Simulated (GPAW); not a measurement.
# PmS (Fm-3m) in GPAW: convergence with plane-wave cutoff (eV)

Aim: find how far plane-wave cutoff (eV) must go before the results for PmS settle, at PBE. This setting moves, with any that are tied to it; all else stays.

Everything below comes from runs of GPAW 26.7.0. Logs are shortened: lines on timing, memory, paths and dates and some standing lists are left out, and cuts for length are marked. The log counts tension as positive stress, the text compression.

**1. Starting point**

Symmetry: Fm-3m, No. 225, cubic system. The conventional cell has a = 5.697 Å, b = 5.697 Å, c = 5.697 Å, α = 90.00°, β = 90.00°, γ = 90.00°. Pm (site symmetry m-3m) has 6 S at 2.85 Å as nearest neighbours. S (site symmetry m-3m) is surrounded by 6 Pm at 2.85 Å.

The cell comes from a database or a generator and needn't be the stable form of this composition.

**2. With plane-wave cutoff (eV) 300**

The input, run.py:

```python
from ase import Atoms
from ase.dft.bandgap import bandgap
from ase.io import write
from ase.units import GPa
from gpaw import GPAW, PW

atoms = Atoms(['Pm', 'S'],
              cell=[[0.0, 2.8484763017, 2.8484763017],
                    [2.8484763017, 0.0, 2.8484763017],
                    [2.8484763017, 2.8484763017, 0.0]],
              scaled_positions=[[0.0, 0.0, 0.0],
                                [0.5, 0.5, 0.5]],
              pbc=True)
atoms.set_initial_magnetic_moments([4.0, 0.0])

calc = GPAW(mode=PW(300),
            xc='PBE',
            kpts={'size': (6, 6, 6), 'gamma': True},
            occupations={'name': 'fermi-dirac', 'width': 0.05},
            nbands=24,
            convergence={'density': 1e-05, 'energy': 1e-05},
            maxiter=100,
            txt='gpaw.txt')
atoms.calc = calc
energy = atoms.get_potential_energy()
forces = atoms.get_forces()
stress = atoms.get_stress()
calc.write('gs.gpw')
write('result.traj', atoms)
print(f'Energy: {energy:.6f} eV')
print('Forces (eV/A):')
print(forces.round(4))
print('Stress (GPa):', (stress / GPa).round(3))
print('Moments:', calc.get_magnetic_moments().round(3))
print('Fermi level:', round(calc.get_fermi_level(), 4), 'eV')
print(f'Gap: {bandgap(calc)[0]:.4f} eV, direct: {bandgap(calc, direct=True)[0]:.4f} eV')
```

Potentials or basis: GPAW PAW data sets (gpaw-data 1.2.1), pw.

Command:

```bash
OMP_NUM_THREADS=1 python run.py
```

gpaw.txt:

```text
__  _  _
 | _ |_)|_||  |
 |__||  | ||/\| - 26.7.0

Input parameters:
  mode=PW(ecut=300.0),
  convergence={'density': 1e-05, 'energy': 1e-05},
  kpts=MonkhorstPack(size=(6, 6, 6), gamma=True),
  maxiter=100,
  nbands=24,
  occupations=Occupations(name='fermi-dirac', width=0.05),
  xc=XC(name='PBE')

Diagonalizing LCAO Hamiltonian
Converting LCAO to pw mode

                S

       Pm

Atoms  # Å, Bohr magnetons
|   | symbol |        x |        y |        z |    initial magnetic moments |
|---|--------|----------|----------|----------|-----------------------------|
| 0 |     Pm | 0.000000 | 0.000000 | 0.000000 | ( 0.0000,  0.0000,  4.0000) |
| 1 |      S | 2.848476 | 2.848476 | 2.848476 | ( 0.0000,  0.0000,  0.0000) |

Unit cell  # Å
| periodic |        x |        y |        z |  lengths |    angles |
|----------|----------|----------|----------|----------|-----------|
|      yes | 0.000000 | 2.848476 | 2.848476 | 4.028354 | 60.000000 |
|      yes | 2.848476 | 0.000000 | 2.848476 | 4.028354 | 60.000000 |
|      yes | 2.848476 | 2.848476 | 0.000000 | 4.028354 | 60.000000 |

Number of symmetries: 48
Symmetry operations  # r_c * U_cc + t_c -> r_c
|    | kind |            matrix            |
|----|------|------------------------------|
|  0 |  σ   |  1, 0, 0,  1, 0,-1,  1,-1, 0 |
|  1 |  C2  |  1, 0, 0,  1,-1, 0,  1, 0,-1 |
|  2 |  E   |  1, 0, 0,  0, 1, 0,  0, 0, 1 |
|  3 |  σ   |  1, 0, 0,  0, 0, 1,  0, 1, 0 |
|  4 |  C4  |  1, 0,-1,  1, 0, 0,  1,-1, 0 |
|  5 |  S6  |  1, 0,-1,  1,-1, 0,  1, 0, 0 |
|  6 |  σ   |  1, 0,-1,  0, 1,-1,  0, 0,-1 |
|  7 |  C3  |  1, 0,-1,  0, 0,-1,  0, 1,-1 |
|  8 |  S6  |  1,-1, 0,  1, 0, 0,  1, 0,-1 |
|  9 |  C4  |  1,-1, 0,  1, 0,-1,  1, 0, 0 |
| 10 |  C3  |  1,-1, 0,  0,-1, 1,  0,-1, 0 |
| 11 |  σ   |  1,-1, 0,  0,-1, 0,  0,-1, 1 |
| 12 |  σ   |  0, 1, 0,  1, 0, 0,  0, 0, 1 |
| 13 |  C4  |  0, 1, 0,  0, 1,-1, -1, 1, 0 |
| 14 |  C3  |  0, 1, 0,  0, 0, 1,  1, 0, 0 |
| 15 |  S6  |  0, 1, 0, -1, 1, 0,  0, 1,-1 |
| 16 |  C2  |  0, 1,-1,  1, 0,-1,  0, 0,-1 |
| 17 |  σ   |  0, 1,-1,  0, 1, 0, -1, 1, 0 |
| 18 |  S4  |  0, 1,-1,  0, 0,-1,  1, 0,-1 |
| 19 |  C4  |  0, 1,-1, -1, 1, 0,  0, 1, 0 |
| 20 |  C3  |  0, 0, 1,  1, 0, 0,  0, 1, 0 |
| 21 |  σ   |  0, 0, 1,  0, 1, 0,  1, 0, 0 |
| 22 |  S6  |  0, 0, 1,  0,-1, 1, -1, 0, 1 |
| 23 |  C4  |  0, 0, 1, -1, 0, 1,  0,-1, 1 |
| 24 |  S4  |  0, 0,-1,  1, 0,-1,  0, 1,-1 |
| 25 |  C3  |  0, 0,-1,  0, 1,-1,  1, 0,-1 |
| 26 |  C2  |  0, 0,-1,  0,-1, 0, -1, 0, 0 |
| 27 |  S6  |  0, 0,-1, -1, 0, 0,  0,-1, 0 |
| 28 |  S4  |  0,-1, 1,  1,-1, 0,  0,-1, 0 |
| 29 |  C4  |  0,-1, 1,  0, 0, 1, -1, 0, 1 |
| 30 |  C2  |  0,-1, 1,  0,-1, 0,  1,-1, 0 |
| 31 |  σ   |  0,-1, 1, -1, 0, 1,  0, 0, 1 |
| 32 |  C3  |  0,-1, 0,  1,-1, 0,  0,-1, 1 |
| 33 |  S6  |  0,-1, 0,  0, 0,-1, -1, 0, 0 |
| 34 |  S4  |  0,-1, 0,  0,-1, 1,  1,-1, 0 |
| 35 |  C2  |  0,-1, 0, -1, 0, 0,  0, 0,-1 |
| 36 |  C2  | -1, 1, 0,  0, 1, 0,  0, 1,-1 |
| 37 |  S6  | -1, 1, 0,  0, 1,-1,  0, 1, 0 |
| 38 |  S4  | -1, 1, 0, -1, 0, 1, -1, 0, 0 |
| 39 |  C3  | -1, 1, 0, -1, 0, 0, -1, 0, 1 |
| 40 |  S6  | -1, 0, 1,  0, 0, 1,  0,-1, 1 |
| 41 |  C2  | -1, 0, 1,  0,-1, 1,  0, 0, 1 |
| 42 |  C3  | -1, 0, 1, -1, 1, 0, -1, 0, 0 |
| 43 |  S4  | -1, 0, 1, -1, 0, 0, -1, 1, 0 |
| 44 |  C2  | -1, 0, 0,  0, 0,-1,  0,-1, 0 |
| 45 |  i   | -1, 0, 0,  0,-1, 0,  0, 0,-1 |
| 46 |  σ   | -1, 0, 0, -1, 1, 0, -1, 0, 1 |
| 47 |  C2  | -1, 0, 0, -1, 0, 1, -1, 1, 0 |

BZ-sampling:
  Number of BZ points: 216
  Number of IBZ points: 16

  Monkhorst-Pack size: [6, 6, 6]
  Monkhorst-Pack shift: [0.08333333333333333, 0.08333333333333333, 0.08333333333333333]

K-points  # in reciprocal-cell coordinates
|     |                                coordinates |     weight |
|-----|--------------------------------------------|------------|
|   0 | (  0.00000000,   0.00000000,   0.00000000) | 0.00462963 |
|   1 | (  0.16666667,   0.16666667,   0.00000000) | 0.02777778 |
|   2 | (  0.16666667,   0.16666667,   0.16666667) | 0.03703704 |
|   3 | (  0.33333333,   0.16666667,   0.16666667) | 0.05555556 |
|   4 | (  0.33333333,   0.33333333,  -0.33333333) | 0.05555556 |
|   5 | (  0.33333333,   0.33333333,   0.00000000) | 0.02777778 |
|   6 | (  0.33333333,   0.33333333,   0.16666667) | 0.11111111 |
|   7 | (  0.33333333,   0.33333333,   0.33333333) | 0.03703704 |
|   8 | (  0.50000000,   0.33333333,  -0.33333333) | 0.11111111 |
|   9 | (  0.50000000,   0.33333333,  -0.16666667) | 0.05555556 |
| ... |                                            |            |
|  15 | (  0.50000000,   0.50000000,   0.50000000) | 0.01851852 |

Plane wave coefficients: 556
Cutoff: 300.0 eV

Spin-components: 2 (collinear spins)
Bands:           24
Projectors:      13
Spin-degeneracy: 1
Datatype:        complex128

Parallelization:
  kpt:    1
  domain: 1
  band:   1

Density:
  Valence electrons: 21.0
  Components: 2
  Grid points: [18 18 18]
  Charge: 0.0  # |e|

Potential:
  Grid points: [18 18 18]

species:
  Pm:
    name:    Promethium
    Z:       61.0
    valence: 15
    core:    46
    charge:  0.0  # [|e|]
    compensation charges:
      type: gauss
      rc: 0.35  # [Å]
      lmax: 2
    cutoffs:
      filter: 1.17  # [Å]
      core: 1.99  # [Å]
    projectors
    | kind |    occ | energy [eV] | rcut [Å] |
    |------|--------|-------------|----------|
    |   5s |  2.000 |     -41.873 |    1.164 |
    |   6s |  2.000 |      -3.542 |    1.164 |
    |   5p |  6.000 |     -22.672 |    1.164 |
    |   6p |  0.000 |      -1.220 |    1.164 |
    |   5d |  0.000 |      -1.803 |    1.164 |
    |   4f |  5.000 |      -2.148 |    1.164 |
    |    d |        |      25.408 |    1.164 |
    |    f |        |      25.063 |    1.164 |

    Using partial waves for Pm as LCAO basis

  S:
    name:    Sulfur
    Z:       16.0
    valence: 6
    core:    10
    charge:  0.0  # [|e|]
    compensation charges:
      type: gauss
      rc: 0.24  # [Å]
      lmax: 2
    cutoffs:
      filter: 1.77  # [Å]
      core: 1.66  # [Å]
    projectors
    | kind |    occ | energy [eV] | rcut [Å] |
    |------|--------|-------------|----------|
    |   3s |  2.000 |     -17.254 |    0.974 |
    |   3p |  4.000 |      -7.008 |    0.979 |
    |    s |        |       9.957 |    0.974 |
    |    p |        |      20.203 |    0.979 |
    |    d |        |       0.000 |    0.900 |

    Using partial waves for S as LCAO basis

Reference energy: -283530.008759  # eV

eigensolver:
  PPCG
  Converge bands: occupied
  niter=2

density mixing:
  MSR1-Mixer
  Pratt-step length: 0.05
  Maximum mixing coefficient: 0.75
  Old densities: 10
  SVD Regularization: 0.005
  Good broyden scale: 1.0
  Trust region scale: 1.0
  Backstep threshold: 4.0
  History deletion threshold: 6.0
  Fourier metric: weight=20.0, sigma=0.015

occupation numbers:
  Fermi-Dirac:
    width: 0.0500  # eV

poisson solver:
  ecut: 2400.0  # eV

xc functional:
  name: PBE with 2 nearest neighbor stencil

convergence criteria:
- Maximum integral of absolute [dens]ity change: 1e-05 electrons / valence electron
- Maximum [total energy] change in last 3 cyles: 1e-05 eV / valence electron
- Maximum integral of absolute [eigenst]ate change: 4e-08 eV^2 / valence electron
maximum number of iterations: 100

SCF iterations
|iter     | |      energy | eigst |  dens |  magmom |
|---------|-|-------------|-------|-------|---------|
|iter:   1| |  -20.247477 | +0.12 |       |  +4.0069|
|iter:   2| |  -15.065705 | -1.08 | -0.41 |  +3.9100|
|iter:   3| |  -14.583177 | -1.87 | -1.08 |  +3.9297|
|iter:   4| |  -14.566187 | -2.73 | -1.13 |  +4.0511|
|iter:   5| |  -14.619922 | -2.75 | -1.20 |  +4.2631|
|iter:   6| |  -14.633758 | -2.97 | -1.21 |  +4.5399|
|iter:   7| |  -14.642612 | -3.70 | -1.65 |  +4.6981|
|iter:   8| |  -14.641607 | -4.08 | -2.04 |  +4.7557|
|iter:   9| |  -14.641572 | -4.99 | -2.45 |  +4.7652|
|iter:  10| |  -14.641734c| -5.55 | -2.71 |  +4.7750|
|iter:  11| |  -14.641846 | -5.49 | -3.00 |  +4.7862|
|iter:  12| |  -14.641854c| -6.81 | -3.60 |  +4.7888|
|iter:  13| |  -14.641862c| -7.44c| -3.97 |  +4.7904|
|iter:  14| |  -14.641860c| -8.07c| -4.84 |  +4.7906|
|iter:  15| |  -14.641861c| -8.82c| -5.19c|  +4.7906|

Converged in 15 steps
Energy contributions relative to reference atoms: (reference = -283530.008759)

Energy contributions:
  Kinetic:          -7.849683
  Coulomb:           5.127748
  Zero:              0.783276
  External:          0.000000
  Xc:              -12.635693
  Entropy:          -0.135018
  Spinorbit:         0.000000
  ----------------------------
  Free energy:     -14.709370
  Extrapolated:    -14.641861

dipole moment: (-33.723123, -33.723123, -33.723123)  # |e|*Ang

Total magnetic moment: (0.000000, 0.000000, 4.790608)

Local magnetic moments
|        x |        y |         z |
|----------|----------|-----------|
| 0.000000 | 0.000000 |  4.355633 |  # Pm   0
| 0.000000 | 0.000000 | -0.063741 |  # S    1

Fermi level: 9.943
Eigenvalues  # (at kpt = [0.000, 0.000, 0.000])
| band index |      eig [eV] | occ [0-1] |      eig [eV] | occ [0-1] |
|------------|---------------|-----------|---------------|-----------|
|          0 |       -28.699 |     1.000 |       -26.598 |     1.000 |
|          1 |        -8.977 |     1.000 |        -7.371 |     1.000 |
|          2 |        -8.977 |     1.000 |        -7.371 |     1.000 |
|          3 |        -8.977 |     1.000 |        -7.371 |     1.000 |
|          4 |        -3.919 |     1.000 |        -3.886 |     1.000 |
|          5 |         7.003 |     1.000 |         7.190 |     1.000 |
|          6 |         7.003 |     1.000 |         7.190 |     1.000 |
|          7 |         7.003 |     1.000 |         7.190 |     1.000 |
|          8 |         9.672 |     0.996 |        11.313 |     0.000 |
|          9 |         9.990 |     0.279 |        11.313 |     0.000 |
|         10 |         9.990 |     0.279 |        11.313 |     0.000 |
|         11 |         9.990 |     0.279 |        12.276 |     0.000 |
|         12 |        10.456 |     0.000 |        12.276 |     0.000 |
|         13 |        10.456 |     0.000 |        12.327 |     0.000 |
|         14 |        10.456 |     0.000 |        12.518 |     0.000 |
|         15 |        10.631 |     0.000 |        13.105 |     0.000 |
|        ... |               |           |               |           |
|         23 |        23.700 |     0.000 |        24.254 |     0.000 |

No gap
No difference between direct/indirect transitions

Forces  # eV/Ang
|        x |        y |        z |
|----------|----------|----------|
| -0.00000 |  0.00000 |  0.00000 |  # Pm   0
|  0.00000 | -0.00000 | -0.00000 |  # S    1

Stress tensor  # eV/Ang^3
|         x |         y |         z |
|-----------|-----------|-----------|
| -0.017147 |  0.000000 |  0.000000 |
|  0.000000 | -0.017147 |  0.000000 |
|  0.000000 |  0.000000 | -0.017147 |

# Writing to gs.gpw (mode='')
```

Wall time 25 s (1 thread of Arm Neoverse V1, shared host); peak memory 0.15 GiB.

Results:

| Item | Value |
| --- | --- |
| Free energy | -14.7094 eV |
| Pressure | 2.7 GPa |
| Band gap on the k mesh | none (metal or under the smearing width) |
| Net moment | 4.79 μB per cell |
| Site moments | Pm +4.36; S -0.06 μB |

**3. With plane-wave cutoff (eV) 350**

Changes to run.py since step 2:

```diff
@@ -15,3 +15,3 @@
 
-calc = GPAW(mode=PW(300),
+calc = GPAW(mode=PW(350),
             xc='PBE',
```

Potentials or basis: GPAW PAW data sets (gpaw-data 1.2.1), pw.

Command:

```bash
OMP_NUM_THREADS=1 python run.py
```

Wall time 26 s (1 thread of Arm Neoverse V1, shared host); peak memory 0.16 GiB.

Results:

```yaml
Free_energy: -14.7580 eV
Pressure: 2.3 GPa
Band_gap_on_the_k_mesh: none (metal or under the smearing width)
Net_moment: 4.80 μB per cell
Site_moments: Pm +4.37; S -0.06 μB
```

**4. With plane-wave cutoff (eV) 400**

Changes to run.py since step 3:

```diff
@@ -15,3 +15,3 @@
 
-calc = GPAW(mode=PW(350),
+calc = GPAW(mode=PW(400),
             xc='PBE',
```

Command:

```bash
OMP_NUM_THREADS=1 python run.py
```

Wall time 24 s (1 thread of Arm Neoverse V1, shared host); peak memory 0.16 GiB.

What came out:

| Quantity | Value |
| --- | --- |
| Free energy | -14.8322 eV |
| Pressure | 2.1 GPa |
| Band gap on the k mesh | none (metal or under the smearing width) |
| Net moment | 4.80 μB per cell |
| Site moments | Pm +4.38; S -0.06 μB |

**5. With plane-wave cutoff (eV) 500**

Changes to run.py since step 4:

```diff
@@ -15,3 +15,3 @@
 
-calc = GPAW(mode=PW(400),
+calc = GPAW(mode=PW(500),
             xc='PBE',
```

Command:

```bash
OMP_NUM_THREADS=1 python run.py
```

It took 37 s on 1 thread of Arm Neoverse V1, shared host; peak memory 0.17 GiB.

Results:

- Free energy: -14.9195 eV
- Pressure: 3.2 GPa
- Band gap on the k mesh: none (metal or under the smearing width)
- Net moment: 4.81 μB per cell
- Site moments: Pm +4.38; S -0.06 μB

**6. With plane-wave cutoff (eV) 600**

Changes to run.py since step 5:

```diff
@@ -15,3 +15,3 @@
 
-calc = GPAW(mode=PW(500),
+calc = GPAW(mode=PW(600),
             xc='PBE',
```

Potentials or basis: GPAW PAW data sets (gpaw-data 1.2.1), pw.

Command:

```bash
OMP_NUM_THREADS=1 python run.py
```

Wall time 45 s (1 thread of Arm Neoverse V1, shared host); peak memory 0.19 GiB.

The run converged. Its results:

- Free energy: -14.9290 eV
- Pressure: 3.4 GPa
- Band gap on the k mesh: none (metal or under the smearing width)
- Net moment: 4.81 μB per cell
- Site moments: Pm +4.39; S -0.06 μB

**7. With plane-wave cutoff (eV) 700**

Changes to run.py since step 6:

```diff
@@ -15,3 +15,3 @@
 
-calc = GPAW(mode=PW(600),
+calc = GPAW(mode=PW(700),
             xc='PBE',
```

Command:

```bash
OMP_NUM_THREADS=1 python run.py
```

Wall time 45 s (1 thread of Arm Neoverse V1, shared host); peak memory 0.21 GiB.

Results (log left out):

| Property | Result |
| --- | --- |
| Free energy | -14.9415 eV |
| Pressure | 3.4 GPa |
| Band gap on the k mesh | none (metal or under the smearing width) |
| Net moment | 4.81 μB per cell |
| Site moments | Pm +4.39; S -0.06 μB |

**8. With plane-wave cutoff (eV) 800**

Changes to run.py since step 7:

```diff
@@ -15,3 +15,3 @@
 
-calc = GPAW(mode=PW(700),
+calc = GPAW(mode=PW(800),
             xc='PBE',
```

Command:

```bash
OMP_NUM_THREADS=1 python run.py
```

Wall time 64 s (1 thread of Arm Neoverse V1, shared host); peak memory 0.22 GiB.

Results (log left out):

```yaml
Free_energy: -14.9496 eV
Pressure: 3.5 GPa
Band_gap_on_the_k_mesh: none (metal or under the smearing width)
Net_moment: 4.81 μB per cell
Site_moments: Pm +4.39; S -0.06 μB
```

**9. With plane-wave cutoff (eV) 1000**

Changes to run.py since step 8:

```diff
@@ -15,3 +15,3 @@
 
-calc = GPAW(mode=PW(800),
+calc = GPAW(mode=PW(1000),
             xc='PBE',
```

Potentials or basis: GPAW PAW data sets (gpaw-data 1.2.1), pw.

Command:

```bash
OMP_NUM_THREADS=1 python run.py
```

Wall time 85 s (1 thread of Arm Neoverse V1, shared host); peak memory 0.26 GiB.

The run converged. Its results:

- Free energy: -14.9531 eV
- Pressure: 3.5 GPa
- Band gap on the k mesh: none (metal or under the smearing width)
- Net moment: 4.81 μB per cell
- Site moments: Pm +4.39; S -0.06 μB

**10. With plane-wave cutoff (eV) 1200**

Changes to run.py since step 9:

```diff
@@ -15,3 +15,3 @@
 
-calc = GPAW(mode=PW(1000),
+calc = GPAW(mode=PW(1200),
             xc='PBE',
```

Command:

```bash
OMP_NUM_THREADS=1 python run.py
```

Wall time 2.2 min (1 thread of Arm Neoverse V1, shared host); peak memory 0.32 GiB.

It converged, with:

```
Free energy            : -14.9554 eV
Pressure               : 3.6 GPa
Band gap on the k mesh : none (metal or under the smearing width)
Net moment             : 4.81 μB per cell
Site moments           : Pm +4.39; S -0.06 μB
```

**11. Result**

```
plane-wave cutoff (eV)  energy less the tightest run, at zero smearing (meV/atom)  pressure (GPa)  largest site moment (μB)  SCF cycles  CPU time (s)  peak memory (GiB)
                   300                                                     122.74            2.75                      4.36          15            25               0.15
                   350                                                      98.55            2.26                      4.37          15            26               0.16
                   400                                                      61.67            2.12                      4.38          15            24               0.16
                   500                                                      17.91            3.23                      4.38          15            37               0.17
                   600                                                      13.21            3.43                      4.39          15            45               0.19
                   700                                                       6.94            3.35                      4.39          15            45               0.21
                   800                                                       2.88            3.51                      4.39          15            64               0.22
                  1000                                                       1.15            3.52                      4.39          15            85               0.26
                  1200                                                       0.00            3.57                      4.39          15           130               0.32
```

Against the tightest run, the pressure stays within 0.1 GPa from 800 on; the largest site moment stays within 0.02 μB from 400 on. Not settled before the last step: the energy (to 1 meV/atom). The tightest run that finished is the yardstick and may itself not be fully converged.

Caveats: one-centre terms of the f shell are cut off; the magnetic or orbital state may not be the lowest; spin-orbit coupling is left out, which moves the levels of the heavy elements; without U or exact exchange the f levels are misplaced, which can close gaps and shift moments and volumes.
